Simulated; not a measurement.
This script for a conversion between chain and input file of Zr8AgPd3, space group P4/mmm with the Python package of the program (0.2.0) holds a mistake.

`convert_zr8agpd3.py`:
```python
"""Chain to YAML and back, for Zr8AgPd3."""

from dataclasses import dataclass
from pathlib import Path

import dft


@dataclass
class Settings:
    smearing: str = "methfessel_paxton"
    sigma: float = 0.1
    functional: str = "PBEsol"


settings = Settings()


def main() -> None:
    xtal = (
        dft.Lattice.of((3.32393, 0.0, 0.0), (0.0, 3.32393, 0.0), (0.0, 0.0, 22.10096))
        .atom("Zr", (0.5, 0.5, 0.08513))
        .atom("Zr", (0.0, 0.0, 0.33101))
        .atom("Zr", (0.5, 0.5, 0.57695))
        .atom("Zr", (0.0, 0.0, 0.82273))
        .atom("Zr", (0.0, 0.0, 0.17727))
        .atom("Zr", (0.5, 0.5, 0.42305))
        .atom("Zr", (0.0, 0.0, 0.66899))
        .atom("Zr", (0.5, 0.5, 0.91487))
        .atom("Ag", (0.0, 0.0, 0.0))
        .atom("Pd", (0.5, 0.5, 0.25362))
        .atom("Pd", (0.0, 0.0, 0.5))
        .atom("Pd", (0.5, 0.5, 0.74638))
    )

    calc = (
        xtal.calculation()
        .occupations(settings.smearing, width=settings.sigma)
        .functional(settings.functional)
        .kpoints(4, 4)  # sampling of the Brillouin zone
        .basis(35 * dft.Ry)
        .optics(broadening_width=0.1)
    )
    Path("written.yaml").write_text(calc.to_yaml())
    back = dft.Calculation.from_yaml("written.yaml")
    print(back.to_python())
    print("same input:", back.to_yaml() == calc.to_yaml())


if __name__ == "__main__":
    main()
```

Running `python convert_zr8agpd3.py` prints:
```text
Traceback (most recent call last):
  File "convert_zr8agpd3.py", line 51, in <module>
    main()
    ~~~~^^
  File "convert_zr8agpd3.py", line 40, in main
    .kpoints(4, 4)  # sampling of the Brillouin zone
     ~~~~~~~^^^^^^
  ...
dft.errors.InputError: .kpoints: what is read by position is the divisions, one whole number for all three axes or three, or the one word "gamma", got (4, 4). The rest is named: spacing=, density=, length=, shift= (mesh steps: half a step is 0.5), center=, and points= for k-points listed one by one  [kpoints.mp_grid.grid]
```
(Library frames cut from the traceback.)

What is wrong, and how is it mended?

The fault: the mesh has two divisions, not one or three. Mended:

```diff
--- before
+++ after
@@ -13,2 +13,3 @@
     functional: str = "PBEsol"
+    mesh: tuple[int, ...] = (7, 7, 1)
 
@@ -39,3 +40,3 @@
         .functional(settings.functional)
-        .kpoints(4, 4)  # sampling of the Brillouin zone
+        .kpoints(*settings.mesh)  # sampling of the Brillouin zone
         .basis(35 * dft.Ry)
```

The mended script runs so:

`python convert_zr8agpd3.py` gives:
```text
(
    az.Lattice.of(((3.32393, 0.0, 0.0), (0.0, 3.32393, 0.0), (0.0, 0.0, 22.10096)))
    .atom("Zr", (0.5, 0.5, 0.08513))
    .atom("Zr", (0.0, 0.0, 0.33101))
    .atom("Zr", (0.5, 0.5, 0.57695))
    .atom("Zr", (0.0, 0.0, 0.82273))
    .atom("Zr", (0.0, 0.0, 0.17727))
    .atom("Zr", (0.5, 0.5, 0.42305))
    .atom("Zr", (0.0, 0.0, 0.66899))
    .atom("Zr", (0.5, 0.5, 0.91487))
    .atom("Ag", (0.0, 0.0, 0.0))
    .atom("Pd", (0.5, 0.5, 0.25362))
    .atom("Pd", (0.0, 0.0, 0.5))
    .atom("Pd", (0.5, 0.5, 0.74638))
    .calculation()
    .basis(cutoff=476.19925930478996)
    .kpoints(7, 7, 1)
    .functional("pbesol")
    .occupations(method="methfessel_paxton", width=0.1)
    .optics(broadening_width=0.1)
)

same input: True
```

`written.yaml`, as written:
```yaml
crystal:
  lattice:
    - [3.32393, 0.0, 0.0]
    - [0.0, 3.32393, 0.0]
    - [0.0, 0.0, 22.10096]
  atoms:
    - { symbol: Zr, position: [0.5, 0.5, 0.08513] }
    - { symbol: Zr, position: [0.0, 0.0, 0.33101] }
    - { symbol: Zr, position: [0.5, 0.5, 0.57695] }
    - { symbol: Zr, position: [0.0, 0.0, 0.82273] }
    - { symbol: Zr, position: [0.0, 0.0, 0.17727] }
    - { symbol: Zr, position: [0.5, 0.5, 0.42305] }
    - { symbol: Zr, position: [0.0, 0.0, 0.66899] }
    - { symbol: Zr, position: [0.5, 0.5, 0.91487] }
    - { symbol: Ag, position: [0.0, 0.0, 0.0] }
    - { symbol: Pd, position: [0.5, 0.5, 0.25362] }
    - { symbol: Pd, position: [0.0, 0.0, 0.5] }
    - { symbol: Pd, position: [0.5, 0.5, 0.74638] }
basis:
  ecutwfc: 476.19925930478996
kpoints:
  mp_grid:
    grid: [7, 7, 1]
hamiltonian:
  xc: pbesol
scf:
  occupations:
    method: methfessel_paxton
    width: 0.1
output:
  optics:
    sigma: 0.1
```

The input is only written out: it wasn't run, and its settings aren't tested. The structure comes from a database and needn't be a stable phase.
